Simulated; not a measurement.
# TiO2: P on a O site

What does P on a O site do to the electrons of TiO2 (C2/m host)? The defect is relaxed in a supercell and its densities are compared with the perfect crystal's.

Program: an electronic-structure code. Level of theory: DFT PBE, scalar-relativistic, plane waves, PAW. These are calculated values, not measurements.

**1. The structure to begin with**

It takes space group C2/m (No. 12, monoclinic). Conventional cell: a = 12.307 Å, b = 3.767 Å, c = 6.616 Å, α = 90.00°, β = 106.95°, γ = 90.00°. Ti (site symmetry m) has 5 O at 1.78 to 2.03 Å in its first shell of neighbours. Around Ti (site symmetry m) lie 6 O at 1.86 to 2.16 Å. Around O (site symmetry m) lie 3 Ti at 1.86 to 2.16 Å. O (site symmetry m) is surrounded by 3 Ti at 1.94 to 2.03 Å. O (site symmetry m) has 2 Ti at 1.78 to 1.87 Å in its first shell of neighbours. O (site symmetry m) is surrounded by 3 Ti at 1.96 to 2.16 Å.

Coordinates:

```xyz
48
Lattice="0.0000 -7.5339 0.0000 -4.2253 -1.8835 -6.3290 8.0819 -1.8835 -6.3290" Properties=species:S:1:pos:R:3 pbc="T T T"
Ti    0.0721   -3.7669   -8.1249
Ti    0.0721   -7.5339   -8.1249
Ti    6.2257   -5.6504   -8.1249
Ti    6.2257   -9.4173   -8.1249
Ti    3.7166   -3.7669   -8.1618
Ti    1.7883   -3.7669   -1.8329
Ti    3.7166   -7.5339   -8.1618
Ti    1.7883   -7.5339   -1.8329
Ti   -2.3690   -1.8835   -4.5331
Ti   -2.3690   -5.6504   -4.5330
Ti    3.7846   -3.7669   -4.5331
Ti    3.7846   -7.5339   -4.5331
Ti    2.0684   -3.7669  -10.8251
Ti    0.1400   -3.7669   -4.4961
Ti    2.0684   -7.5339  -10.8251
Ti    0.1400   -7.5339   -4.4961
O     3.8614   -3.7669  -10.3163
O     1.9330   -3.7669   -3.9874
O     3.8614   -7.5339  -10.3163
O     1.9330   -7.5339   -3.9874
O     2.2650   -1.8835   -1.8569
O     2.2650   -5.6504   -1.8569
O     4.1933   -5.6504   -8.1859
O     4.1933   -9.4173   -8.1859
O    -2.5998   -1.8835   -6.2992
O    -2.5998   -5.6504   -6.2992
O     3.5538   -3.7669   -6.2992
O     3.5538   -7.5339   -6.2992
O     1.9236   -3.7669   -8.6706
O    -0.0047   -3.7669   -2.3416
O     1.9236   -7.5339   -8.6706
O    -0.0047   -7.5339   -2.3416
O     4.1690   -1.8835   -4.1297
O    -1.9846   -3.7669   -4.1297
O     4.1690   -5.6504   -4.1297
O    -1.9846   -7.5339   -4.1297
O     0.3029   -3.7669   -6.3588
O     0.3029   -7.5339   -6.3588
O     6.4565   -5.6504   -6.3588
O     6.4565   -9.4173   -6.3588
O     5.8412   -3.7669   -8.5283
O    -0.3124   -5.6504   -8.5283
O     5.8412   -7.5339   -8.5283
O    -0.3124   -9.4173   -8.5283
O    -0.3367   -1.8835   -4.4721
O    -0.3367   -5.6504   -4.4721
O     1.5916   -5.6504  -10.8010
O     1.5917   -9.4173  -10.8010
```

The runs take a perfect supercell of 48 atoms; the defect goes to fractional position (0.092, 0.757, 0.873).

**2. The perfect supercell**

input.yaml

```yaml
crystal:
  lattice:
    - [0.0, -7.533873, 0.0]
    - [-4.225251, -1.883468, -6.328967]
    - [8.081903, -1.883468, -6.328967]
  atoms:
    - { symbol: Ti, position: [0.17906, 0.837166, 0.446595] }
    - { symbol: Ti, position: [0.67906, 0.837166, 0.446595] }
    - { symbol: Ti, position: [0.42906, 0.337166, 0.946595] }
    - { symbol: Ti, position: [0.92906, 0.337166, 0.946595] }
    - { symbol: Ti, position: [0.1776, 0.544871, 0.74473] }
    - { symbol: Ti, position: [0.4276, 0.044871, 0.24473] }
    - { symbol: Ti, position: [0.6776, 0.544871, 0.74473] }
    - { symbol: Ti, position: [0.9276, 0.044871, 0.24473] }
    - { symbol: Ti, position: [0.07094, 0.662834, 0.053405] }
    - { symbol: Ti, position: [0.570941, 0.662832, 0.053405] }
    - { symbol: Ti, position: [0.32094, 0.162834, 0.553405] }
    - { symbol: Ti, position: [0.82094, 0.162834, 0.553405] }
    - { symbol: Ti, position: [0.0724, 0.955129, 0.75527] }
    - { symbol: Ti, position: [0.3224, 0.455129, 0.25527] }
    - { symbol: Ti, position: [0.5724, 0.955129, 0.75527] }
    - { symbol: Ti, position: [0.8224, 0.455129, 0.25527] }
    - { symbol: O, position: [0.092495, 0.756657, 0.873363] }
    - { symbol: O, position: [0.342495, 0.256657, 0.373363] }
    - { symbol: O, position: [0.592495, 0.756657, 0.873363] }
    - { symbol: O, position: [0.842495, 0.256657, 0.373363] }
    - { symbol: O, position: [0.176651, 0.008628, 0.284768] }
    - { symbol: O, position: [0.676651, 0.008629, 0.284768] }
    - { symbol: O, position: [0.426651, 0.508629, 0.784768] }
    - { symbol: O, position: [0.926651, 0.508629, 0.784767] }
    - { symbol: O, position: [0.001177, 0.864835, 0.130457] }
    - { symbol: O, position: [0.501177, 0.864834, 0.130457] }
    - { symbol: O, position: [0.251177, 0.364834, 0.630457] }
    - { symbol: O, position: [0.751177, 0.364834, 0.630457] }
    - { symbol: O, position: [0.157505, 0.743343, 0.626637] }
    - { symbol: O, position: [0.407505, 0.243342, 0.126637] }
    - { symbol: O, position: [0.657505, 0.743342, 0.626637] }
    - { symbol: O, position: [0.907505, 0.243342, 0.126637] }
    - { symbol: O, position: [0.086875, 0.089738, 0.562762] }
    - { symbol: O, position: [0.336875, 0.589738, 0.062762] }
    - { symbol: O, position: [0.586875, 0.089738, 0.562762] }
    - { symbol: O, position: [0.836875, 0.589739, 0.062761] }
    - { symbol: O, position: [0.248823, 0.635165, 0.369543] }
    - { symbol: O, position: [0.748823, 0.635166, 0.369543] }
    - { symbol: O, position: [0.498823, 0.135165, 0.869543] }
    - { symbol: O, position: [0.998823, 0.135165, 0.869543] }
    - { symbol: O, position: [0.163125, 0.410261, 0.937239] }
    - { symbol: O, position: [0.413125, 0.910261, 0.437239] }
    - { symbol: O, position: [0.663125, 0.410261, 0.937239] }
    - { symbol: O, position: [0.913125, 0.910261, 0.437239] }
    - { symbol: O, position: [0.073349, 0.491372, 0.215232] }
    - { symbol: O, position: [0.573349, 0.491371, 0.215232] }
    - { symbol: O, position: [0.323349, 0.991371, 0.715232] }
    - { symbol: O, position: [0.823349, 0.991371, 0.715233] }
basis:
  ecutwfc: 420
  fft_grid_basis: typed
kpoints:
  mp_grid: { grid: [2, 2, 1] }
hamiltonian:
  xc: pbe
  pseudopotentials: { kind: paw }
scf:
  occupations: { method: gaussian, width: 0.05 }
output:
  forces: true
  stress: false
  eigenvalues: true
  bader: false
  write_density: true
  volumetric_format: npy
```

Launch:

```
dft run input.yaml --threads 4 --pin off --max-ram 10240MiB --backend cpu --events-out ev --progress --plain --runs-dir out
```

Log, shortened:

```text
Warning: the atoms were moved onto the symmetric positions of the space group found under crystal.symmetry.tolerance 1.0e-5 (fractional; no operation is sought that the atoms, as they stand in a round, miss by more than twice it, and no atom is moved by as much as it), and the run uses [...]
Warning: RAYON_NUM_THREADS=4 ignored (pool sized by the plan → 4); use --threads N
[...]
Pseudopotentials: kind: paw
Pseudopotential: Ti, paw, valence charge 12, recommended cutoff 420 eV (normal), Ti.paw
Pseudopotential: O, paw, valence charge 6, recommended cutoff 420 eV (normal), O.paw
Functional definition: PBE
[...]
Crystal: 48 atoms, lattice volume = 586.825 Å³
Basis set: ecut = 420 eV, 11453 PW (Γ), exchange–correlation on 108×108×144 points (8 copies of the dense FFT grid, shifted against one another)
[...]
k-points: 4
[...]
SCF iter   1: F=—  HF=-58220.289552 eV  |F-HF|=—  |Δ(HF+E_count)|=         —  Δρ=4.85e-3  dr2=1.22e-1  ethr=1.77e-3  ⟨swp⟩=5.0  Hψ=3608  notcnv=0  defer=16
[...]
SCF iter  11: F=-58220.280924 eV  HF=-58220.280924 eV  |F-HF|=8.16e-9  |Δ(HF+E_count)|=   6.62e-8  Δρ=2.68e-6  dr2=4.89e-8  ethr=2.60e-11  ⟨swp⟩=9.2  Hψ=3381  notcnv=0
[...]
SCF converged after 11 iterations
Free energy (F): -58220.280924 eV
[...]
E sigma→0 (E₀):  -58220.280924 eV
Fermi energy:    7.523029 eV
[...]
--- Forces (eV/Å), atoms counted from 1 ---
  atom   1  Ti     0.04837200    -0.00816123     0.18209425
  atom   2  Ti     0.04837200    -0.00816123     0.18209425
  atom   3  Ti     0.04837200    -0.00816123     0.18209425
  atom   4  Ti     0.04837200    -0.00816123     0.18209425
  atom   5  Ti    -0.01313672     0.01270151     0.06587424
  atom   6  Ti    -0.01313672     0.01270151     0.06587424
  atom   7  Ti    -0.01313672     0.01270151     0.06587424
  atom   8  Ti    -0.01313672     0.01270151     0.06587424
[...]
--- Band table (eV) ---
[...]
```

Wall time 8.4 s (4 threads of Intel Xeon 6975P-C (Granite Rapids), shared host); peak memory 2.7 GiB.

**3. Relaxing the defect cell**

Atoms within 3.2 Å of the site are nudged at random by about 0.03 Å, and the nearest get small starting moments, so that symmetry and spin can break.

input.yaml

```yaml
crystal:
  lattice:
    - [0.0, -7.533873, 0.0]
    - [-4.225251, -1.883468, -6.328967]
    - [8.081903, -1.883468, -6.328967]
  atoms:
    - { symbol: Ti, position: [0.17906, 0.837166, 0.446595] }
    - { symbol: Ti, position: [0.67906, 0.837166, 0.446595] }
    - { symbol: Ti, position: [0.42906, 0.337166, 0.946595] }
    - { symbol: Ti, position: [0.92906, 0.337166, 0.946595] }
    - { symbol: Ti, position: [0.1767333714, 0.5472664351, 0.7440066957], spin: 0.5 }
    - { symbol: Ti, position: [0.4276, 0.044871, 0.24473] }
    - { symbol: Ti, position: [0.6776, 0.544871, 0.74473] }
    - { symbol: Ti, position: [0.9276, 0.044871, 0.24473] }
    - { symbol: Ti, position: [0.0710511718, 0.6618580876, 0.0526678614], spin: 0.5 }
    - { symbol: Ti, position: [0.570941, 0.662832, 0.053405] }
    - { symbol: Ti, position: [0.32094, 0.162834, 0.553405] }
    - { symbol: Ti, position: [0.82094, 0.162834, 0.553405] }
    - { symbol: Ti, position: [0.0675233238, 0.9611300006, 0.7561269143], spin: 0.5 }
    - { symbol: Ti, position: [0.3224, 0.455129, 0.25527] }
    - { symbol: Ti, position: [0.5724, 0.955129, 0.75527] }
    - { symbol: Ti, position: [0.8224, 0.455129, 0.25527] }
    - { symbol: P, position: [0.0901558962, 0.7609649422, 0.8750530152], spin: 0.5 }
    - { symbol: O, position: [0.342495, 0.256657, 0.373363] }
    - { symbol: O, position: [0.592495, 0.756657, 0.873363] }
    - { symbol: O, position: [0.842495, 0.256657, 0.373363] }
    - { symbol: O, position: [0.176651, 0.008628, 0.284768] }
    - { symbol: O, position: [0.676651, 0.008629, 0.284768] }
    - { symbol: O, position: [0.4219094303, 0.5113678757, 0.782493051] }
    - { symbol: O, position: [0.9260509661, 0.5108975164, 0.7843895591] }
    - { symbol: O, position: [-0.0003577519, 0.8696822424, 0.1240888495] }
    - { symbol: O, position: [0.501177, 0.864834, 0.130457] }
    - { symbol: O, position: [0.251177, 0.364834, 0.630457] }
    - { symbol: O, position: [0.751177, 0.364834, 0.630457] }
    - { symbol: O, position: [0.1602228654, 0.7465039189, 0.6305765261] }
    - { symbol: O, position: [0.407505, 0.243342, 0.126637] }
    - { symbol: O, position: [0.657505, 0.743342, 0.626637] }
    - { symbol: O, position: [0.907505, 0.243342, 0.126637] }
    - { symbol: O, position: [0.086875, 0.089738, 0.562762] }
    - { symbol: O, position: [0.3360192635, 0.5791794653, 0.0603359206] }
    - { symbol: O, position: [0.586875, 0.089738, 0.562762] }
    - { symbol: O, position: [0.8335289908, 0.5905370065, 0.0566230992] }
    - { symbol: O, position: [0.248823, 0.635165, 0.369543] }
    - { symbol: O, position: [0.748823, 0.635166, 0.369543] }
    - { symbol: O, position: [0.498823, 0.135165, 0.869543] }
    - { symbol: O, position: [0.9962010689, 0.143981503, 0.8639197026] }
    - { symbol: O, position: [0.1693560438, 0.4029700105, 0.93233078] }
    - { symbol: O, position: [0.413125, 0.910261, 0.437239] }
    - { symbol: O, position: [0.663125, 0.410261, 0.937239] }
    - { symbol: O, position: [0.913125, 0.910261, 0.437239] }
    - { symbol: O, position: [0.073349, 0.491372, 0.215232] }
    - { symbol: O, position: [0.573349, 0.491371, 0.215232] }
    - { symbol: O, position: [0.3240892536, 0.9867133054, 0.7133318582] }
    - { symbol: O, position: [0.8321681299, 0.9943791665, 0.7153961477] }
magnetization:
  spin_polarized: true
basis:
  ecutwfc: 420
  fft_grid_basis: typed
kpoints:
  mp_grid: { grid: [2, 2, 1] }
hamiltonian:
  xc: pbe
  pseudopotentials: { kind: paw }
scf:
  occupations: { method: gaussian, width: 0.05 }
output:
  forces: true
  stress: false
  eigenvalues: false
  bader: false
  write_density: false
  volumetric_format: npy
  populations: true
relax:
  adjacent_minimum: "off"
  max_steps: 30
  f_tol: 0.05
```

Launch:

```
dft run input.yaml --threads 4 --pin off --max-ram 10240MiB --backend cpu --events-out ev --progress --plain --runs-dir out
```

Log:

```text
settings of this run that can trade accuracy for cost: output.eigenvalues: false. Do not mix this run's numbers with those of runs without the same settings; the input reference describes each key
Warning: RAYON_NUM_THREADS=4 ignored (pool sized by the plan → 4); use --threads N
Engine: dft, x86_64-unknown-linux-gnu
[... 2 set-up lines as earlier in the session ...]
Pseudopotential: P, paw, valence charge 5, recommended cutoff 420 eV (normal), P.paw
[... 2 set-up lines as earlier in the session ...]
  parameter kappa = 0.804
  parameter beta = 0.06672455060314922
  exchange = pbe_x(kappa = kappa, mu = beta*pi^2/3)
  correlation = pbe_c(beta = beta)
Crystal: 48 atoms, lattice volume = 586.825 Å³
Basis set: ecut = 420 eV, 11453 PW (Γ), exchange–correlation on 108×108×144 points (8 copies of the dense FFT grid, shifted against one another)
Bands: 241, of which v1, the nominal top of the filled ones, is band 192 counted from 1 (191 counted from 0)
Symmetry: 1 space group operations
Space group: P1 (ITA 1), of the structure as read, at distance tolerance 8.4e-5 Å
Magnetic group: BNS 1.1 (UNI 1), of the structure as read, at distance tolerance 8.4e-5 Å
k-points: 4
Non-local potential: Ti, projectors of the file, l = 0: 3, l = 1: 2, l = 2: 3, l = 3: 1
Non-local potential: P, projectors of the file, l = 0: 2, l = 1: 2, l = 2: 2
Non-local potential: O, projectors of the file, l = 0: 2, l = 1: 2, l = 2: 1
PAW form: soft (Blöchl's): semilocal exchange-correlation on the pseudo side does not see the compensation charge
PAW one-centre angular grid: Ti, 590 points (default); XC on 64 Gauss nodes
PAW one-centre angular grid: P, 110 points (default); XC on 64 Gauss nodes
PAW one-centre angular grid: O, 110 points (default); XC on 64 Gauss nodes
Initial density: superposition of atomic densities (chi_scale 0.1, normalization cell, long waves kept (reshape's long-wave potential 0.43 eV rms))
Starting moments: Σ|m| = 2 μB on 4 of 48 sites
Initial wavefunctions: pseudopotential atomic-orbital guess
Functional: x = pbe(κ = 0.804, μ = 0.2195149727645171), c = pbe(β = 0.06672455060314922)
SCF iter   1: F=—  HF=-58396.832290 eV  |F-HF|=—  |Δ(HF+E_count)|=         —  Δρ=3.17e-2 (↑2.90e-2 ↓3.17e-2)  dr2=3.13e1  dr2_m=1.96e-1  M=1.000 μB ∫|m|=1.240 μB  β_m=0.30  ethr=3.10e-3  ⟨swp⟩=6.0  Hψ=6805  notcnv=0  defer=81
Mixer restart at iter 1: flushing history
preconditioner: auto → Resta (q_TF=auto, 2.541 Å⁻¹)  ε∞=7.3  [insulator: Δε(μ)=0.067 eV  Ē_g=9.773 eV  σ=0.050 eV  W_gap=0.65  n_scr=158 (ndim 8)  ℏωp=24.5 eV  f_vac=0.041  D(μ)=6.82/eV (n_scr^D=30)  ε∞_Penn≈7.3]
spin=Collinear: Resta preconditioning applied to the charge; magnetization (m = ρ↑ − ρ↓) channel mixes plain (no charge-response kernel on spin).
SCF iter   2: F=—  HF=-58397.421182 eV  |F-HF|=—  |Δ(HF+E_count)|=   5.89e-1  Δρ=2.24e-2 (↑2.00e-2 ↓2.24e-2)  dr2=1.72e1  dr2_m=1.22e-1  M=1.000 μB ∫|m|=1.174 μB  β_m=0.56  ethr=3.10e-3  ⟨swp⟩=2.0  Hψ=3046  notcnv=0  defer=346
SCF iter   3: F=—  HF=-58399.335866 eV  |F-HF|=—  |Δ(HF+E_count)|=    1.91e0  Δρ=1.28e-2 (↑1.28e-2 ↓1.24e-2)  dr2=5.54e0  dr2_m=2.62e-2  M=1.000 μB ∫|m|=1.085 μB  β_m=0.54  ethr=3.10e-3  ⟨swp⟩=3.0  Hψ=3061  notcnv=0  defer=346
SCF iter   4: F=—  HF=-58397.963566 eV  |F-HF|=—  |Δ(HF+E_count)|=    1.37e0  Δρ=4.84e-3 (↑4.84e-3 ↓4.52e-3)  dr2=6.37e-1  dr2_m=3.40e-3  M=1.000 μB ∫|m|=1.055 μB  β_m=0.62  ethr=1.45e-3  ⟨swp⟩=2.8  Hψ=3105  notcnv=0  defer=317
SCF iter   5: F=—  HF=-58398.392323 eV  |F-HF|=—  |Δ(HF+E_count)|=   4.29e-1  Δρ=2.98e-3 (↑2.83e-3 ↓2.98e-3)  dr2=2.47e-1  dr2_m=8.10e-4  M=1.000 μB ∫|m|=1.065 μB  β_m=0.65  ethr=1.66e-4  ⟨swp⟩=2.9  Hψ=3664  notcnv=0  defer=322
SCF iter   6: F=—  HF=-58398.498073 eV  |F-HF|=—  |Δ(HF+E_count)|=         —  Δρ=1.50e-3 (↑1.42e-3 ↓1.50e-3)  dr2=9.43e-2  dr2_m=3.50e-4  M=1.000 μB ∫|m|=1.077 μB  β_m=0.65  ethr=6.45e-5  ⟨swp⟩=2.0  Hψ=2840  notcnv=0  defer=322
[... 114 lines left out ...]
    - { symbol: O, position: [0.5969487232579733, 0.7630067824504858, 0.8742936531724946] }
    - { symbol: O, position: [0.8377154085315127, 0.2523996985155308, 0.37295462629663645] }
    - { symbol: O, position: [0.17560896178716323, 0.004866380111294866, 0.2816670561351768] }
    - { symbol: O, position: [0.6745152829020974, 0.0016022886388209479, 0.28345769011077665] }
    - { symbol: O, position: [0.4117280013857378, 0.533875834477416, 0.7952413258992159] }
    - { symbol: O, position: [0.9211536336670323, 0.5152461660021103, 0.7849959102091333] }
    - { symbol: O, position: [-0.006003766628529611, 0.8525427968803061, 0.13877150418229173] }
    - { symbol: O, position: [0.4986118295738537, 0.8537559392761673, 0.13262374724590148] }
    - { symbol: O, position: [0.2668322926271517, 0.3782978114881343, 0.6252049646771152] }
    - { symbol: O, position: [0.7359974093317645, 0.37223538303501563, 0.6326244792750995] }
    - { symbol: O, position: [0.13639246926059523, 0.7524602933169968, 0.6223491172072602] }
    - { symbol: O, position: [0.4133378384638649, 0.2295129635133672, 0.12237877823020579] }
    - { symbol: O, position: [0.6513463510223805, 0.7481060785511626, 0.6270814518537107] }
    - { symbol: O, position: [0.9031246293754654, 0.23675786132661275, 0.1258253237011997] }
    - { symbol: O, position: [0.08360605862399587, 0.10968288758747047, 0.5551165334242214] }
    - { symbol: O, position: [0.3423946494465602, 0.5671421761937316, 0.07606787330864648] }
    - { symbol: O, position: [0.5899539148957931, 0.09474986343713426, 0.5549134779982495] }
    - { symbol: O, position: [0.8328682397904266, 0.5848552887426848, 0.06528922129245104] }
    - { symbol: O, position: [0.24765581044179327, 0.6298322984676541, 0.3698735684170503] }
    - { symbol: O, position: [0.750836828689148, 0.630708483099746, 0.37135597771860196] }
    - { symbol: O, position: [0.4949027875076117, 0.14315764618096716, 0.8614362252329442] }
    - { symbol: O, position: [0.9929821554037006, 0.14205036460285592, 0.8613092088731806] }
    - { symbol: O, position: [0.15794338547662795, 0.40639523689572765, 0.9404118118398475] }
    - { symbol: O, position: [0.41248678749243756, 0.9015448958595307, 0.43490108452331916] }
    - { symbol: O, position: [0.6592419847539328, 0.41147469920702034, 0.9357145315374507] }
    - { symbol: O, position: [0.912325454280438, 0.9076790762842258, 0.4336971631954536] }
    - { symbol: O, position: [0.0746505518222636, 0.47217807969988923, 0.22480996549335233] }
    - { symbol: O, position: [0.5755941273520893, 0.48624661859672474, 0.2200835214632605] }
    - { symbol: O, position: [0.3297500449956608, 1.0102546655840707, 0.6991392231720599] }
    - { symbol: O, position: [0.8188493092048568, 0.9990606934023092, 0.7103211241595699] }
--- Löwdin populations: 48 sites ---
  site symbol       q [e]    m [muB]
     0     Ti     10.6705     0.0095
     1     Ti     10.6549     0.0061
     2     Ti     10.6618     0.0176
     3     Ti     10.6696     0.0344
     4     Ti     10.7312     0.0599
     5     Ti     10.6449     0.0018
     6     Ti     10.6559     0.0943
     7     Ti     10.6500     0.0231
     8     Ti     10.8428     0.0245
     9     Ti     10.6612     0.0006
    10     Ti     10.6758     0.0074
    11     Ti     10.6710     0.0175
    12     Ti     10.8483     0.0789
    13     Ti     10.6629     0.0022
    14     Ti     10.6398     0.0064
    15     Ti     10.6628     0.0035
    16      P      5.0718     0.4405
    17      O      6.6436     0.0005
    18      O      6.6546     0.0002
    19      O      6.6187     0.0003
    20      O      6.6525    -0.0006
    21      O      6.6438    -0.0001
    22      O      6.6561     0.0847
    23      O      6.6504     0.0044
    24      O      6.5426     0.0094
    25      O      6.5356    -0.0002
    26      O      6.5605     0.0000
    27      O      6.5535     0.0025
    28      O      6.6388     0.0049
    29      O      6.6255     0.0016
    30      O      6.6479    -0.0008
    31      O      6.6509     0.0038
    32      O      6.7026     0.0164
    33      O      6.6912     0.0069
    34      O      6.6913     0.0009
    35      O      6.6875     0.0004
    36      O      6.5408     0.0008
    37      O      6.5469    -0.0002
    38      O      6.5426     0.0010
    39      O      6.5388     0.0066
    40      O      6.7130     0.0025
    41      O      6.7040    -0.0003
    42      O      6.7185    -0.0003
    43      O      6.7028     0.0002
    44      O      6.6474     0.0061
    45      O      6.6409     0.0004
    46      O      6.6321     0.0048
    47      O      6.6372    -0.0008
  spilling = 0.003426 (of n_electrons = 383.000000)
settings of this run that can trade accuracy for cost: output.eigenvalues: false. Do not mix this run's numbers with those of runs without the same settings; the input reference describes each key
```

Run time: 3.3 min. Hardware: 4 threads of Intel Xeon 6975P-C (Granite Rapids), shared host; peak memory 3.1 GiB.

```csv
step,energy from step 1 (eV),largest force component (eV/Å)
1,0.000,12.673
2,-3.531,3.721
3,-4.699,0.439
4,-4.908,0.342
5,-5.003,0.417
6,-5.067,0.364
7,-5.150,0.333
8,-5.134,0.592
9,-5.219,0.333
10,-5.238,0.173
11,-5.236,0.257
12,-5.243,0.040
```

[end of part 1 of 3]
